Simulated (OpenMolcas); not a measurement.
# Pd⁵⁺ among point charges: CASSCF and CASPT2 levels and susceptibility, part 2 of 2

Aim: the splitting of the states of Pd⁵⁺ in the field of 6 point charges, its lowest levels with spin-orbit coupling and its magnetic susceptibility.

OpenMolcas 26.06; ANO-RCC-VDZP, DKH2, active space 5 electrons in 5 orbitals (4d), orbitals: per spin and parity. Surroundings: 6 point charges of -1.7 e arranged as an octahedron (Oh), 1.82 Å from the ion. The steps go on from the part before.

### 7 CASPT2: IPEA 0.25, imaginary shift 0.1 (closed shells correlated: 4s 4p)

a.inp reads:

```
>>> COPY JOB001 $Project.JobIph
&CASPT2
Multistate=1 1
Frozen=8 6
IPEA=0.25
Imaginary=0.1
MaxIter=60
WThr=0.0 0.3 0.05
PrWF=0.5
NoMix
>>> COPY JOB002 $Project.JobIph
&CASPT2
Multistate=24 1 2 3 4 5 6 7 8 9 10 11 12 13 14 15 16 17 18 19 20 21 22
23 24
NoMult
Frozen=8 6
IPEA=0.25
Imaginary=0.1
MaxIter=60
WThr=0.0 0.3 0.05
PrWF=0.5
NoMix
>>> COPY JOB003 $Project.JobIph
&CASPT2
Multistate=75 1 2 3 4 5 6 7 8 9 10 11 12 13 14 15 16 17 18 19 20 21 22
23 24 25 26 27 28 29 30 31 32 33 34 35 36 37 38 39 40 41 42 43 44 45 46
47 48 49 50 51 52 53 54 55 56 57 58 59 60 61 62 63 64 65 66 67 68 69 70
71 72 73 74 75
NoMult
Frozen=8 6
IPEA=0.25
Imaginary=0.1
MaxIter=60
WThr=0.0 0.3 0.05
PrWF=0.5
NoMix
```

On the command line:

```bash
$ OMP_NUM_THREADS=1 MOLCAS_MEM=1689 MOLCAS_PROJECT=a pymolcas a.inp > a.log
```

The program printed:

```text
Orbital specifications:
      -----------------------

      Symmetry species                           1   2
                                                ag  au
      Frozen orbitals                            8   6
      Inactive orbitals                          1   3
      Active orbitals                            5   0
      Secondary orbitals                         7  13
      Deleted orbitals                           0   0
      Number of basis functions                 21  22
Type of calculation                        SS-CASPT2
      Fock operator                              state-specific
      IPEA shift                                 0.25
      Real shift                                 0.00
      Imaginary shift                            0.10
      The input orbitals will be transformed to quasi-canonical
Reference energy:       -5050.7552814251
      E2 (Non-variational):      -0.2170806097
      Shift correction:          -0.0000760881
      E2 (Variational):          -0.2171566979
      Total energy:           -5050.9724381230
      Residual norm:              0.0000000287
      Reference weight:           0.96201
      Contributions to the CASPT2 correlation energy
      Active & Virtual Only:         -0.0462838816
      One Inactive Excited:          -0.1115114042
      Two Inactive Excited:          -0.0592853239
::    CASPT2 Root  1     Total energy:  -5050.97243812
Orbital specifications:
      -----------------------

      Symmetry species                           1   2
                                                ag  au
      Frozen orbitals                            8   6
      Inactive orbitals                          1   3
      Active orbitals                            5   0
      Secondary orbitals                         7  13
      Deleted orbitals                           0   0
      Number of basis functions                 21  22
Type of calculation                        SS-CASPT2
      Fock operator                              state-specific
      IPEA shift                                 0.25
      Real shift                                 0.00
      Imaginary shift                            0.10
      The input orbitals will be transformed to quasi-canonical
Reference energy:       -5050.6222070559
      E2 (Non-variational):      -0.2257264449
      Shift correction:          -0.0000801132
      E2 (Variational):          -0.2258065581
      Total energy:           -5050.8480136140
      Residual norm:              0.0000006665
      Reference weight:           0.96060
      Contributions to the CASPT2 correlation energy
      Active & Virtual Only:         -0.0489451602
      One Inactive Excited:          -0.1141983573
      Two Inactive Excited:          -0.0625829274
Reference energy:       -5050.6222070559
      E2 (Non-variational):      -0.2262157630
      Shift correction:          -0.0000806169
      E2 (Variational):          -0.2262963799
      Total energy:           -5050.8485034357
      Residual norm:              0.0000006515
      Reference weight:           0.96042
      Contributions to the CASPT2 correlation energy
      Active & Virtual Only:         -0.0491250150
      One Inactive Excited:          -0.1144292325
      Two Inactive Excited:          -0.0626615156
::    CASPT2 Root  1     Total energy:  -5050.84801361
::    CASPT2 Root  2     Total energy:  -5050.84850344
::    CASPT2 Root  3     Total energy:  -5050.84801430
::    CASPT2 Root  4     Total energy:  -5050.83540948
::    CASPT2 Root  5     Total energy:  -5050.83532521
::    CASPT2 Root  6     Total energy:  -5050.83543467
::    CASPT2 Root  7     Total energy:  -5050.83062376
::    CASPT2 Root  8     Total energy:  -5050.83059891
::    CASPT2 Root  9     Total energy:  -5050.82979815
::    CASPT2 Root 10     Total energy:  -5050.80992080
::    CASPT2 Root 11     Total energy:  -5050.80989765
::    CASPT2 Root 12     Total energy:  -5050.80980429
::    CASPT2 Root 13     Total energy:  -5050.80328588
::    CASPT2 Root 14     Total energy:  -5050.80326113
::    CASPT2 Root 15     Total energy:  -5050.79201606
::    CASPT2 Root 16     Total energy:  -5050.79254186
::    CASPT2 Root 17     Total energy:  -5050.79295050
::    CASPT2 Root 18     Total energy:  -5050.74077531
::    CASPT2 Root 19     Total energy:  -5050.74114841
::    CASPT2 Root 20     Total energy:  -5050.74129349
::    CASPT2 Root 21     Total energy:  -5050.73990011
::    CASPT2 Root 22     Total energy:  -5050.72845669
::    CASPT2 Root 23     Total energy:  -5050.72826568
::    CASPT2 Root 24     Total energy:  -5050.72862707
Orbital specifications:
      -----------------------

      Symmetry species                           1   2
                                                ag  au
      Frozen orbitals                            8   6
      Inactive orbitals                          1   3
      Active orbitals                            5   0
      Secondary orbitals                         7  13
      Deleted orbitals                           0   0
      Number of basis functions                 21  22
Type of calculation                        SS-CASPT2
      Fock operator                              state-specific
      IPEA shift                                 0.25
      Real shift                                 0.00
      Imaginary shift                            0.10
      The input orbitals will be transformed to quasi-canonical
Reference energy:       -5050.5677812436
      E2 (Non-variational):      -0.2236814923
      Shift correction:          -0.0000756406
      E2 (Variational):          -0.2237571329
      Total energy:           -5050.7915383764
      Residual norm:              0.0000002835
      Reference weight:           0.96178
      Contributions to the CASPT2 correlation energy
      Active & Virtual Only:         -0.0461386258
      One Inactive Excited:          -0.1174696355
      Two Inactive Excited:          -0.0600732309
Reference energy:       -5050.5677812436
      E2 (Non-variational):      -0.2236935624
      Shift correction:          -0.0000756532
      E2 (Variational):          -0.2237692156
      Total energy:           -5050.7915504591
      Residual norm:              0.0000002835
      Reference weight:           0.96178
      Contributions to the CASPT2 correlation energy
      Active & Virtual Only:         -0.0461427787
      One Inactive Excited:          -0.1174751198
      Two Inactive Excited:          -0.0600756639
::    CASPT2 Root  1     Total energy:  -5050.79153838
::    CASPT2 Root  2     Total energy:  -5050.79155046
::    CASPT2 Root  3     Total energy:  -5050.79183736
::    CASPT2 Root  4     Total energy:  -5050.78102219
::    CASPT2 Root  5     Total energy:  -5050.77715877
::    CASPT2 Root  6     Total energy:  -5050.77712509
::    CASPT2 Root  7     Total energy:  -5050.77714301
::    CASPT2 Root  8     Total energy:  -5050.77523976
::    CASPT2 Root  9     Total energy:  -5050.77520334
::    CASPT2 Root 10     Total energy:  -5050.77524611
::    CASPT2 Root 11     Total energy:  -5050.76989773
::    CASPT2 Root 12     Total energy:  -5050.76989361
::    CASPT2 Root 13     Total energy:  -5050.76408779
::    CASPT2 Root 14     Total energy:  -5050.75807975
::    CASPT2 Root 15     Total energy:  -5050.75817205
::    CASPT2 Root 16     Total energy:  -5050.75830161
::    CASPT2 Root 17     Total energy:  -5050.75614428
::    CASPT2 Root 18     Total energy:  -5050.75618716
::    CASPT2 Root 19     Total energy:  -5050.74909507
::    CASPT2 Root 20     Total energy:  -5050.74907788
::    CASPT2 Root 21     Total energy:  -5050.74909281
::    CASPT2 Root 22     Total energy:  -5050.73762094
::    CASPT2 Root 23     Total energy:  -5050.73762328
::    CASPT2 Root 24     Total energy:  -5050.73717386
::    CASPT2 Root 25     Total energy:  -5050.72649497
::    CASPT2 Root 26     Total energy:  -5050.72661742
::    CASPT2 Root 27     Total energy:  -5050.72650129
::    CASPT2 Root 28     Total energy:  -5050.72651047
::    CASPT2 Root 29     Total energy:  -5050.72692877
::    CASPT2 Root 30     Total energy:  -5050.72683170
```

This run took 5.1 s in all on 1 thread of Arm Neoverse V2, shared host.

SS-CASPT2: lowest energy less the reference's lowest, -0.2172 hartree; reference weights 0.953 to 0.962.

Spin-free states, with their symmetry labels:

```tsv
state	degeneracy	E (cm-1)	free-ion L (%)
6A1	1	0	S (100)
4T1	3	27272	G (72)
4T2	3	30079	G (95)
4E	2	31127	G (100)
4A1	1	31306	G (100)
4T2	3	35679	D (91)
4E	2	37127	D (100)
4T1	3	39491	P (72)
2T2	3	39680	I (55)
2A2	1	42011	I (76)
2T1	3	42862	I (80)
2T2	3	43282	I (80)
2E	2	44453	I (90)
2A1	1	45728	I (100)
2T2	3	47023	D (42)
2E	2	47466	D (70)
2T1	3	49020	F (59)
4T1	3	50779	F (97)
4A2	1	51036	F (100)
2T2	3	51569	G (40)
4T2	3	53549	F (89)
2E	2	53894	G (67)
2T1	3	53968	H (73)
2A2	1	53978	F (77)
```

With spin-orbit coupling:

| E (cm-1) | Degeneracy | Label | 2S+1 | g |
| --- | --- | --- | --- | --- |
| 0 | 2 | Γ7 | 6 | 3.33 3.33 3.33 |
| 1 | 4 | Γ8 | 6 |  |
| 26160 | 2 | Γ7 | 4 | 2.35 2.35 2.35 |
| 26900 | 4 | Γ8 | 4 |  |
| 27100 | 4 | Γ8 | 4 |  |
| 27670 | 2 | Γ6 | 4 | 2.63 2.63 2.63 |
| 29140 | 2 | Γ7 | 4 | 1.90 1.90 1.90 |
| 29720 | 4 | Γ8 | 4 |  |
| 30360 | 2 | Γ6 | 4 | 4.48 4.48 4.48 |
| 30500 | 4 | Γ8 | 4 |  |
| 30910 | 4 | Γ8 | 4 |  |
| 30990 | 2 | Γ7 | 4 | 2.26 2.26 2.26 |
| 31270 | 2 | Γ6 | 4 | 0.79 0.79 0.79 |
| 31390 | 4 | Γ8 | 4 |  |
| 34110 | 4 | Γ8 | 4 |  |
| 34980 | 2 | Γ6 | 4 | 2.46 2.46 2.46 |
| 35520 | 4 | Γ8 | 4 |  |
| 35780 | 2 | Γ7 | 4 | 2.06 2.06 2.06 |
| 36330 | 4 | Γ8 | 4 |  |
| 36720 | 2 | Γ7 | 4 | 3.77 3.77 3.77 |
| 37100 | 2 | Γ6 | 4 | 0.52 0.52 0.52 |
| 38350 | 2 | Γ7 | 2 | 2.84 2.84 2.84 |
| 39970 | 4 | Γ8 | 4 |  |
| 40310 | 4 | Γ8 | 2 |  |

Powder χT (cm³ K/mol): 4.28 at 2 K, 4.34 at 5 K, 4.35 at 10 K, 4.35 at 20 K, 4.36 at 50 K, 4.36 at 100 K, 4.36 at 150 K, 4.36 at 200 K, 4.36 at 250 K, 4.36 at 300 K.

A ligand-field fit to the states below 45000 cm-1 gives 10Dq = 5783 cm-1, B = 883 cm-1 and C = 4433 cm-1 (C/B = 5.02), with a deviation of 264 cm-1.

### 8 The methods side by side

A. CASSCF
B. SS-CASPT2, IPEA 0.25, imaginary shift 0.1 (closed shells correlated: 4s 4p)

```tsv
method	ground state	first gap with spin-orbit (cm-1)	χT at 300 K
A	6A1	0.7	4.36
B	6A1	0.9	4.36
```

### 9 Summary of results

This closing draws on all 2 parts.

```
                 quantity                                                                        value
                   method  SS-CASPT2, IPEA 0.25, imaginary shift 0.1 (closed shells correlated: 4s 4p)
   spin-free ground state                                              6A1, 1-fold in its orbital part
             lowest level                                              2-fold Γ7, g = 3.33, 3.33, 3.33
               next level                                                                     0.9 cm⁻¹
              χT at 300 K                                                               4.36 cm³ K/mol
effective moment at 300 K                                                                      5.90 μB
```

Cost by method:

```tsv
method	time of its own steps	time with the reference
A. CASSCF	21 s	21 s
B. SS-CASPT2, IPEA 0.25, imaginary shift 0.1, +4s 4p	5.1 s	26 s
```

Times are of one thread on a shared host.

The spin-free ground state (6A1) comes to 100 % from free-ion S terms and keeps the highest spin of the shell. χT at 300 K is 4.36, against 4.39 cm³ K/mol for the spin alone, as a half-filled shell (L = 0) has no orbital moment. An active space of the d shell alone favours high spin; real ions in strong fields can be low spin. A ligand-field fit to the states below 45000 cm-1 gives 10Dq = 5783 cm-1, B = 883 cm-1 and C = 4433 cm-1 (C/B = 5.02), with a deviation of 264 cm-1. CASPT2 does not keep the components of a term degenerate, and the means are used. The field of point charges can differ much from that of real complexes. With metal d orbitals alone active, the gaps between spin states are rough; where two lie within a few thousand cm-1, their order is open. This is an electrostatic model: the charges have no orbitals.
